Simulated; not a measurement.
# W3N4: field gradients as cell or settings change

More tests of how the quadrupolar parameters of W3N4 respond to changes of cell, atoms or settings. The cell is an entry of the Crystallography Open Database (COD). Planned: denser k-mesh and wider smearing, since the run found no gap; ions relaxed at fixed cell; functional r2SCAN at the relaxed positions; z stretched by -3 %, ions relaxed.

Computed with an electronic-structure code (DFT, PBE, plane-wave PAW, default files, scalar-relativistic, as far as a step names no other, unless a step's input says otherwise).

1 further run of the same task is left out (it didn't finish).

## (1) The starting structure

The structure is cubic, space group Pm-3m (No. 221). The conventional cell has a = 4.122 Å, b = 4.122 Å, c = 4.122 Å, α = 90.00°, β = 90.00°, γ = 90.00°. W (site symmetry 4/mmm) has 6 N at 2.06 Å as nearest neighbours. N (site symmetry m-3m) has 6 W at 2.06 Å as nearest neighbours. Around N (site symmetry 4/mmm) lie 4 W at 2.06 Å.

As a file:

```
CELL_PARAMETERS angstrom
4.12200 0.00000 0.00000
0.00000 4.12200 0.00000
0.00000 0.00000 4.12200
ATOMIC_POSITIONS crystal
W 0.50000 0.50000 0.00000
W 0.00000 0.50000 0.50000
W 0.50000 0.00000 0.50000
N 0.50000 0.50000 0.50000
N 0.50000 0.00000 0.00000
N 0.00000 0.50000 0.00000
N 0.00000 0.00000 0.50000
```

The earlier run gave: no gap over 0.1 eV on the mesh, largest force 0.000 eV/Å, pressure 27.1 GPa.

Like atoms gathered into sites:

| site | atoms | first shell | V_zz (10²¹ V/m²) | η | C_Q (MHz) |
| --- | --- | --- | --- | --- | --- |
| W | 1, 2, 3 | 6 N at 2.06 Å | 14.02 | 0.00 | – |
| N4 | 4 | 6 W at 2.06 Å | 0.00 | – | 0 (¹⁴N) |
| N5 | 5, 6, 7 | 4 W at 2.06 Å | -0.054 | 0.00 | -0.027 (¹⁴N) |

V_zz is the principal component of the electric field gradient with the largest magnitude, η = (V_xx − V_yy)/V_zz and C_Q = eQV_zz/h. Q values from Pyykkö, Mol. Phys. 116, 1328 (2018). A dash under C_Q marks elements without a common quadrupolar isotope.

## (2) Denser k-mesh and wider smearing, since the run found no gap

The input, input.yaml:

```yaml
crystal:
  lattice:
    - [4.122, 0.0, 0.0]
    - [0.0, 4.122, 0.0]
    - [0.0, 0.0, 4.122]
  atoms:
    - { symbol: W, position: [0.5, 0.5, 0.0], spin: 2.0 }
    - { symbol: W, position: [0.0, 0.5, 0.5], spin: 2.0 }
    - { symbol: W, position: [0.5, 0.0, 0.5], spin: 2.0 }
    - { symbol: "N", position: [0.5, 0.5, 0.5] }
    - { symbol: "N", position: [0.5, 0.0, 0.0] }
    - { symbol: "N", position: [0.0, 0.5, 0.0] }
    - { symbol: "N", position: [0.0, 0.0, 0.5] }
magnetization:
  spin_polarized: true
kpoints:
  mp_grid: { grid: [11, 11, 11] }
scf:
  occupations: { method: fermi_dirac, width: 0.05 }
hamiltonian:
  xc: pbe
  pseudopotentials: { kind: paw }
output:
  forces: true
  stress: true
  populations: true
  efg:
    quadrupole_moments_barn: { "N": 0.02044 }
    contact_densities: true
  write_density: true
  write_potential: true
  elf: true
  volumetric_format: npy
```

Command:

```bash
$ dft run input.yaml --threads 1 --pin off --max-ram 3072MiB --backend cpu --events-out ev --progress --plain --runs-dir out
```

Output:

```text
Warning: RAYON_NUM_THREADS=1 ignored (pool sized by the plan → 1); use --threads N
W: output.efg is read without spin–orbit coupling, which moves field gradients at and beside such atoms by some per cent and up to a factor of two; PAW files take it under magnetization.noncollinear and magnetization.spin_orbit
Engine: dft, x86_64-unknown-linux-gnu
Pseudopotentials: kind: paw
Pseudopotential: W, paw, valence charge 14, recommended cutoff 420 eV (normal), W.paw
Pseudopotential: N, paw, valence charge 5, recommended cutoff 420 eV (normal), N.paw
Functional definition: PBE
  parameter kappa = 0.804
  parameter beta = 0.06672455060314922
  exchange = pbe_x(kappa = kappa, mu = beta*pi^2/3)
  correlation = pbe_c(beta = beta)
Crystal: 7 atoms, lattice volume = 70.036 Å³
Basis set: ecut = 420 eV, 1357 PW (Γ), exchange–correlation on 60×60×60 points (8 copies of the dense FFT grid, shifted against one another)
Bands: 41, of which v1, the nominal top of the filled ones, is band 31 counted from 1 (30 counted from 0)
Symmetry: 48 space group operations
Space group: Pm-3m (ITA 221), of the structure as read, at distance tolerance 4.1e-5 Å
Magnetic group: BNS 221.92 (UNI 1594), of the structure as read, at distance tolerance 4.1e-5 Å
k-points: 56 of 1331
Non-local potential: W, projectors of the file, l = 0: 3, l = 1: 2, l = 2: 2, l = 3: 1
Non-local potential: N, projectors of the file, l = 0: 2, l = 1: 2, l = 2: 1
PAW form: soft (Blöchl's): semilocal exchange-correlation on the pseudo side does not see the compensation charge
PAW one-centre angular grid: W, 590 points (default); XC on 64 Gauss nodes
PAW one-centre angular grid: N, 110 points (default); XC on 64 Gauss nodes
Initial density: superposition of atomic densities (chi_scale 0.1, normalization cell, long waves kept (reshape's long-wave potential 0.00 eV rms))
Starting moments: Σ|m| = 6 μB on 3 of 7 sites
Initial wavefunctions: pseudopotential atomic-orbital guess
Functional: x = pbe(κ = 0.804, μ = 0.2195149727645171), c = pbe(β = 0.06672455060314922)
SCF iter   1: F=—  HF=-32696.589460 eV  |F-HF|=—  |Δ(HF+E_count)|=         —  Δρ=1.10e-1 (↑1.10e-1 ↓8.08e-2)  dr2=2.08e1  dr2_m=1.88e0  M=0.548 μB ∫|m|=0.834 μB  β_m=0.30  ethr=3.10e-3  ⟨swp⟩=6.4  Hψ=18926  notcnv=0
Mixer restart at iter 1: flushing history
preconditioner: auto → Kerker (q_TF=auto, 2.673 Å⁻¹)  [metal: Δε(μ)=0.027 eV  Ē_g=11.651 eV  σ=0.050 eV  W_gap=0.13  n_scr=26 (ndim 8)  ℏωp=27.4 eV  f_vac=0.000  D(μ)=2.32/eV (n_scr^D=18)]
spin=Collinear: Kerker preconditioning applied to the charge; magnetization (m = ρ↑ − ρ↓) channel mixes plain (no charge-response kernel on spin).
SCF iter   2: F=—  HF=-32692.224262 eV  |F-HF|=—  |Δ(HF+E_count)|=    4.37e0  Δρ=6.79e-2 (↑6.79e-2 ↓4.62e-2)  dr2=6.09e0  dr2_m=9.84e-1  M=0.411 μB ∫|m|=0.666 μB  β_m=0.49  ethr=3.10e-3  ⟨swp⟩=2.9  Hψ=8879  notcnv=0  defer=223
SCF iter   3: F=—  HF=-32690.129235 eV  |F-HF|=—  |Δ(HF+E_count)|=    2.10e0  Δρ=1.83e-2 (↑1.81e-2 ↓1.83e-2)  dr2=1.91e-1  dr2_m=1.03e-1  M=0.147 μB ∫|m|=0.304 μB  β_m=0.74  ethr=3.10e-3  ⟨swp⟩=3.2  Hψ=9444  notcnv=0  defer=227
SCF iter   4: F=—  HF=-32690.452358 eV  |F-HF|=—  |Δ(HF+E_count)|=   3.23e-1  Δρ=3.47e-3 (↑2.31e-3 ↓3.47e-3)  dr2=2.17e-2  dr2_m=2.04e-3  M=0.024 μB ∫|m|=0.077 μB  β_m=0.87  ethr=3.08e-4  ⟨swp⟩=2.6  Hψ=8752  notcnv=0  defer=232
SCF iter   5: F=—  HF=-32690.451696 eV  |F-HF|=—  |Δ(HF+E_count)|=   6.62e-4  Δρ=1.33e-3 (↑1.33e-3 ↓9.59e-4)  dr2=5.47e-3  dr2_m=7.43e-5  M=0.003 μB ∫|m|=0.017 μB  β_m=0.93  ethr=3.50e-5  ⟨swp⟩=2.1  Hψ=6571  notcnv=0  defer=232
SCF iter   6: F=—  HF=-32690.452915 eV  |F-HF|=—  |Δ(HF+E_count)|=   1.22e-3  Δρ=5.57e-4 (↑5.45e-4 ↓5.57e-4)  dr2=1.51e-3  dr2_m=2.66e-6  M=-0.001 μB ∫|m|=0.002 μB  β_m=0.92  ethr=8.83e-6  ⟨swp⟩=2.0  Hψ=6555  notcnv=0  defer=232
SCF iter   7: F=—  HF=-32690.453076 eV  |F-HF|=—  |Δ(HF+E_count)|=   1.60e-4  Δρ=2.85e-4 (↑2.85e-4 ↓1.96e-4)  dr2=1.88e-4  dr2_m=4.41e-6  M=-0.001 μB ∫|m|=0.004 μB  β_m=0.96  ethr=2.44e-6  ⟨swp⟩=2.0  Hψ=6560  notcnv=0  defer=232
SCF iter   8: F=—  HF=-32690.453192 eV  |F-HF|=—  |Δ(HF+E_count)|=   1.17e-4  Δρ=7.14e-5 (↑7.14e-5 ↓4.30e-5)  dr2=6.54e-6  dr2_m=9.46e-7  M=-0.000 μB ∫|m|=0.002 μB  β_m=0.98  ethr=3.04e-7  ⟨swp⟩=2.0  Hψ=6726  notcnv=0  defer=232
SCF iter   9: F=—  HF=-32690.454762 eV  |F-HF|=—  |Δ(HF+E_count)|=   1.57e-3  Δρ=2.46e-5 (↑2.00e-5 ↓2.46e-5)  dr2=1.26e-6  dr2_m=1.63e-8  M=-0.000 μB ∫|m|=0.000 μB  β_m=0.99  ethr=1.05e-8  ⟨swp⟩=3.0  Hψ=8960  notcnv=0  defer=232
SCF iter  10: F=—  HF=-32690.454762 eV  |F-HF|=—  |Δ(HF+E_count)|=   1.85e-7  Δρ=2.61e-6 (↑2.32e-6 ↓2.61e-6)  dr2=1.11e-8  dr2_m=2.84e-10  M=-0.000 μB ∫|m|=0.000 μB  β_m=0.97  ethr=2.03e-9  ⟨swp⟩=2.0  Hψ=6750  notcnv=0  defer=232
SCF iter  11: F=-32690.454762 eV  HF=-32690.454762 eV  |F-HF|=5.35e-10  |Δ(HF+E_count)|=   1.29e-8  Δρ=7.90e-7 (↑7.57e-7 ↓7.90e-7)  dr2=1.37e-9  dr2_m=2.55e-11  M=-0.000 μB ∫|m|=0.000 μB  ethr=1.78e-11  ⟨swp⟩=14.9  Hψ=32037  notcnv=0
SCF 1 converged in 11 iterations: F = -32690.454762 eV  dr2 = 1.37e-9
WARN: the starting moments were not kept: the SCF closed with an absolute magnetisation of 9.1e-6 μB, where they sum to 6 μB in size (3 sites). That is at most 0.1 of that sum. Measured as dr2_m measures the in/out step, that magnetisation stands 9.4e-12 eV from none, at or under the dr2_threshold of 1.0e-7 eV: it is no larger than a step whose dr2_m would equal this threshold. The system may hold no moment; this SCF shows only that its start led to no more than that. To try another start: raise the starting moments (crystal.atoms[].spin, magnetization.per_species, magnetization.initial_magnetization, or on a non-collinear deck that types none of these the spinor_matrix: blocks that start its atoms; where the total moment is fixed, keep their sum and leave initial_magnetization as it is; typed ones take the place of any that the run laid by itself, positive ones on a crystal's lanthanoids without a Hubbard term where scf.initial_density.shell_occupations: [] is typed) or, if the notice of its spin-set hold's release reads "site moments contracting" or "site moments show no strong build", lengthen the hold (scf.mixing.spin_hold: { on: { confirm: 4 } }). Each may lead to a state that holds a moment. A second SCF, from the converged charge density, with the starting moments and any scf.initial_density.shell_occupations laid on it anew, would have followed, and was not run: the deck does not ask for one (magnetization.retry_lost_moments is false, the default). To let it run, set magnetization.retry_lost_moments: true and run the deck again, where that key's refused combinations let it; where memory then withholds it, that run's warning says so.
SCF converged after 11 iterations
Magnetization: -0.0000 μB (31.0000 up, 31.0000 down)
Absolute magnetization: 0.0000 μB (∫|ρ↑−ρ↓|, with the PAW one-centre terms)
Spin contamination: 0.0000 ħ² per cell (⟨S²⟩ above its minimum at these occupations)
Per-site moments (μB) at R_I (Å): [(-5.93190778164626e-7, 0.8501625), (-5.93190778172976e-7, 0.8501625), (-5.931907780808913e-7, 0.8501625), (-1.1793091818565293e-6, 0.8501625), (1.0045415112271736e-6, 0.8501625), (1.0045415112530388e-6, 0.8501625), (1.004541511250959e-6, 0.8501625)]
Free energy (F): -32690.454762 eV
Harris-Foulkes:  -32690.454762 eV  (|F-HF|=5.35e-10)
Internal energy: -32690.432970 eV  (E = F + TS)
E sigma→0 (E₀):  -32690.443866 eV
Entropy (-TS):   -0.021793 eV (-3.113 meV/atom)
Fermi energy:    20.384024 eV
--- Per-component energies (eV) ---
  E_band       = -211.556415
  E_kinetic    = 1897.973273
  E_local      = -2821.643054  (includes V_loc(G=0)·N_el)
  E_nonlocal   = 182.919102
  E_hartree    = 1005.814189
  E_xc         = -1047.030433
  E_vxc        = -1029.864114  (∫ρ·V_xc dr)
  E_paw        = -26197.602101  (= ΣΔE_a)
  E_vpaw       = -452.569766  (= ΣTr[D̂ρ^β])
  E_aug_tail   = 0.000269  (compensation charges beyond the density's cutoff)
  E_ewald      = -5710.864215
  E_smearing   = -0.021793  (= −TS)
  E_closure    = 0.000000  (closes the sum)
  Σ components = -32690.454762   (vs F -32690.454762, Δ=0.00e0)
--- Forces (eV/Å), atoms counted from 1 ---
  atom   1  W      0.00000000     0.00000000     0.00000000
  atom   2  W      0.00000000     0.00000000     0.00000000
  atom   3  W      0.00000000    -0.00000000    -0.00000000
  atom   4  N      0.00000000     0.00000000    -0.00000000
  atom   5  N     -0.00000000    -0.00000000     0.00000000
  atom   6  N      0.00000000     0.00000000     0.00000000
  atom   7  N      0.00000000     0.00000000    -0.00000000
  max |Σ_I F_I| component: 1.13e-28 eV/Å
--- Stress (GPa, compression-positive) ---
       27.053248       0.000000       0.000000
       -0.000000      27.053248       0.000000
        0.000000       0.000000      27.053248
  P = ⅓ Tr σ = 27.0532 GPa (270.532 kbar)
--- PAW observables at the nuclei: V_zz in 10²¹ V/m², potentials from the cell's mean, atoms counted from 1 ---
  atom   1  W  V_zz =   +13.530059   η = 0.0000   by run symmetry: allowed
            electrostatic potential = -14815.914867 V   contact ρ = 8821994.047672 e/Å³   contact ρ_s (e/Å³): all electrons -0.000000, valence +0.000010
  atom   2  W  V_zz =   +13.530059   η = 0.0000   by run symmetry: allowed
            electrostatic potential = -14815.914867 V   contact ρ = 8821994.047672 e/Å³   contact ρ_s (e/Å³): all electrons -0.000000, valence +0.000010
  atom   3  W  V_zz =   +13.530059   η = 0.0000   by run symmetry: allowed
            electrostatic potential = -14815.914867 V   contact ρ = 8821994.047672 e/Å³   contact ρ_s (e/Å³): all electrons -0.000000, valence +0.000010
  atom   4  N  V_zz =    -0.000000   η = 0.0000   by run symmetry: forbidden   C_q = -0.0000 MHz
            electrostatic potential = -527.825005 V   contact ρ = 1413.009249 e/Å³   contact ρ_s (e/Å³): all electrons -0.000010, valence -0.000012
  atom   5  N  V_zz =    -0.084741   η = 0.0000   by run symmetry: allowed   C_q = -0.0419 MHz
            electrostatic potential = -529.282773 V   contact ρ = 1414.864306 e/Å³   contact ρ_s (e/Å³): all electrons +0.000006, valence +0.000008
  atom   6  N  V_zz =    -0.084741   η = 0.0000   by run symmetry: allowed   C_q = -0.0419 MHz
            electrostatic potential = -529.282773 V   contact ρ = 1414.864306 e/Å³   contact ρ_s (e/Å³): all electrons +0.000006, valence +0.000008
  atom   7  N  V_zz =    -0.084741   η = 0.0000   by run symmetry: allowed   C_q = -0.0419 MHz
            electrostatic potential = -529.282773 V   contact ρ = 1414.864306 e/Å³   contact ρ_s (e/Å³): all electrons +0.000006, valence +0.000008
--- Band table (eV; the first three rows and the last of 112) ---
  k-point 0 ↑: bands = ["-55.2797", "-55.1901", "-55.1901", "-20.0438", "-20.0438", "-20.0438", "-19.4628", "-19.4628", "-19.4628", "-19.3107", "-19.3107", "-19.3107", "0.3744", "2.7056", "3.8271", "3.8271", "13.7550", "13.7550", "13.7550", "14.5700", "14.5700", "14.5700", "16.0174", "16.0174", "16.0174", "16.9318", "16.9318", "16.9318", "18.1982", "18.1982", "18.1982", "19.5348", "19.5348", "19.5348", "20.1634", "20.1634", "21.9765", "23.3812", "23.3812", "23.3812", "24.5956"]
  k-point 1 ↑: bands = ["-55.2781", "-55.1917", "-55.1901", "-20.0366", "-20.0366", "-20.0331", "-19.4652", "-19.4652", "-19.4646", "-19.3273", "-19.3161", "-19.3161", "0.4453", "2.7627", "3.8323", "3.8980", "13.5017", "13.6981", "13.6981", "14.4356", "14.4356", "14.5967", "15.5845", "16.2248", "16.2248", "16.4799", "16.9974", "16.9974", "17.8785", "17.9241", "17.9241", "19.4640", "19.8999", "19.8999", "20.2040", "20.8139", "22.2365", "23.3180", "23.3180", "23.3819", "24.6614"]
  k-point 2 ↑: bands = ["-55.2735", "-55.1963", "-55.1900", "-20.0163", "-20.0163", "-20.0016", "-19.4728", "-19.4728", "-19.4696", "-19.3744", "-19.3301", "-19.3301", "0.6434", "2.9201", "3.8483", "4.0973", "12.8425", "13.5482", "13.5482", "14.2046", "14.2046", "14.6115", "14.6712", "15.4784", "16.4831", "16.4831", "17.3547", "17.3547", "17.4684", "17.4921", "17.4921", "19.2742", "20.2782", "20.6013", "20.6013", "21.9103", "22.6846", "23.1053", "23.1053", "23.3839", "24.8530"]
  k-point 55 ↓: bands = ["-55.2210", "-55.2191", "-55.2191", "-20.5028", "-19.8669", "-19.8652", "-19.8652", "-19.4522", "-19.4522", "-19.1990", "-19.1990", "-19.1974", "3.4913", "5.5458", "5.5932", "5.5932", "9.2213", "9.2213", "9.2702", "11.4078", "12.2881", "12.2881", "12.2949", "12.4783", "12.4783", "12.4817", "17.3873", "17.3873", "21.4819", "21.4819", "21.6885", "21.9511", "22.2206", "22.2206", "23.1414", "23.1414", "23.3560", "26.2576", "26.6405", "26.6903", "26.6903"]
--- Löwdin populations: 7 sites ---
  site symbol       q [e]    m [muB]
     0      W     13.0062    -0.0000
     1      W     13.0062    -0.0000
     2      W     13.0062    -0.0000
     3      N      5.6522    -0.0000
     4      N      5.6858     0.0000
     5      N      5.6858     0.0000
     6      N      5.6858     0.0000
  spilling = 0.004387 (of n_electrons = 62.000000)
```

Run time: 22 s. Hardware: 1 thread of Intel Xeon Platinum 8488C (Sapphire Rapids), shared host; peak memory 0.62 GiB.

The run ends with no gap over 0.1 eV on the mesh, largest force 0.000 eV/Å, pressure 27.1 GPa.

Against step 1 (V_zz in 10²¹ V/m²):

| site | atoms | V_zz, PBE | V_zz, denser mesh | η, PBE | η, denser mesh |
| --- | --- | --- | --- | --- | --- |
| W | 1, 2, 3 | 14.02 | 13.53 | 0.00 | 0.00 |
| N4 | 4 | 0.00 | 0.00 | – | – |
| N5 | 5, 6, 7 | -0.054 | -0.085 | 0.00 | 0.00 |

The sizes of the gradients above 0.15 moved by 4 % at W (14.02 to 13.53).

Density in a lattice plane of the grid's cell (edges 4.12 and 4.12 Å, at 0.500 of the third edge), which holds W and N.

Values in e/Å³, 12 rows by 12 columns:
```
3.15 2.32 1.05 0.68 1.92 4.64 5.17 4.64 1.92 0.68 1.05 2.32
1.40 1.05 0.59 0.44 0.79 2.02 2.66 2.02 0.79 0.44 0.59 1.05
0.85 0.68 0.44 0.34 0.41 0.65 0.79 0.65 0.41 0.34 0.44 0.68
2.64 1.92 0.79 0.41 0.54 0.99 1.28 0.99 0.54 0.41 0.79 1.92
5.13 4.64 2.02 0.65 0.99 2.38 3.15 2.38 0.99 0.65 2.02 4.64
4.11 5.17 2.66 0.79 1.28 3.15 3.69 3.15 1.28 0.79 2.66 5.17
5.13 4.64 2.02 0.65 0.99 2.38 3.15 2.38 0.99 0.65 2.02 4.64
2.64 1.92 0.79 0.41 0.54 0.99 1.28 0.99 0.54 0.41 0.79 1.92
0.85 0.68 0.44 0.34 0.41 0.65 0.79 0.65 0.41 0.34 0.44 0.68
1.40 1.05 0.59 0.44 0.79 2.02 2.66 2.02 0.79 0.44 0.59 1.05
3.15 2.32 1.05 0.68 1.92 4.64 5.17 4.64 1.92 0.68 1.05 2.32
3.57 3.15 1.40 0.85 2.64 5.13 4.11 5.13 2.64 0.85 1.40 3.15
```
Columns run along the first of these edges and rows up along the second, over one cell in 12 and 12 even steps from the bottom left corner. Atoms in the plane (fractional): W at (0.50, 0.00), W at (0.00, 0.50), N at (0.50, 0.50), N at (0.00, 0.00).

ELF in the same plane.

Ten even steps from '0' (0.04) to '9' (0.79):
```
248996237874247873269984
899985226888788862258999
999974223677777632247999
776653222234443222235667
222222222222222222222222
443322234556665543222334
777532246899999864223577
778852248998889984225887
247863259974347995236874
026863259962126995236862
247863259974347995236874
778852248998889984225887
777532246899999864223577
443322234556665543222334
222222222222222222222222
776653222234443222235667
999974223677777632247999
899985226888788862258999
248996237874247873269984
026996237851015873269962
```
Columns run along the first of these edges and rows up along the second, over one cell in 24 and 20 even steps from the bottom left corner. Atoms in the plane (fractional): W at (0.50, 0.00), W at (0.00, 0.50), N at (0.50, 0.50), N at (0.00, 0.00).

Both are smooth fields of the valence electrons: close to the nuclei they are not physical.

Outside the cores ELF peaks at 0.81 in the shell around N, 0.7 Å from N.

[end of part 1 of 4]
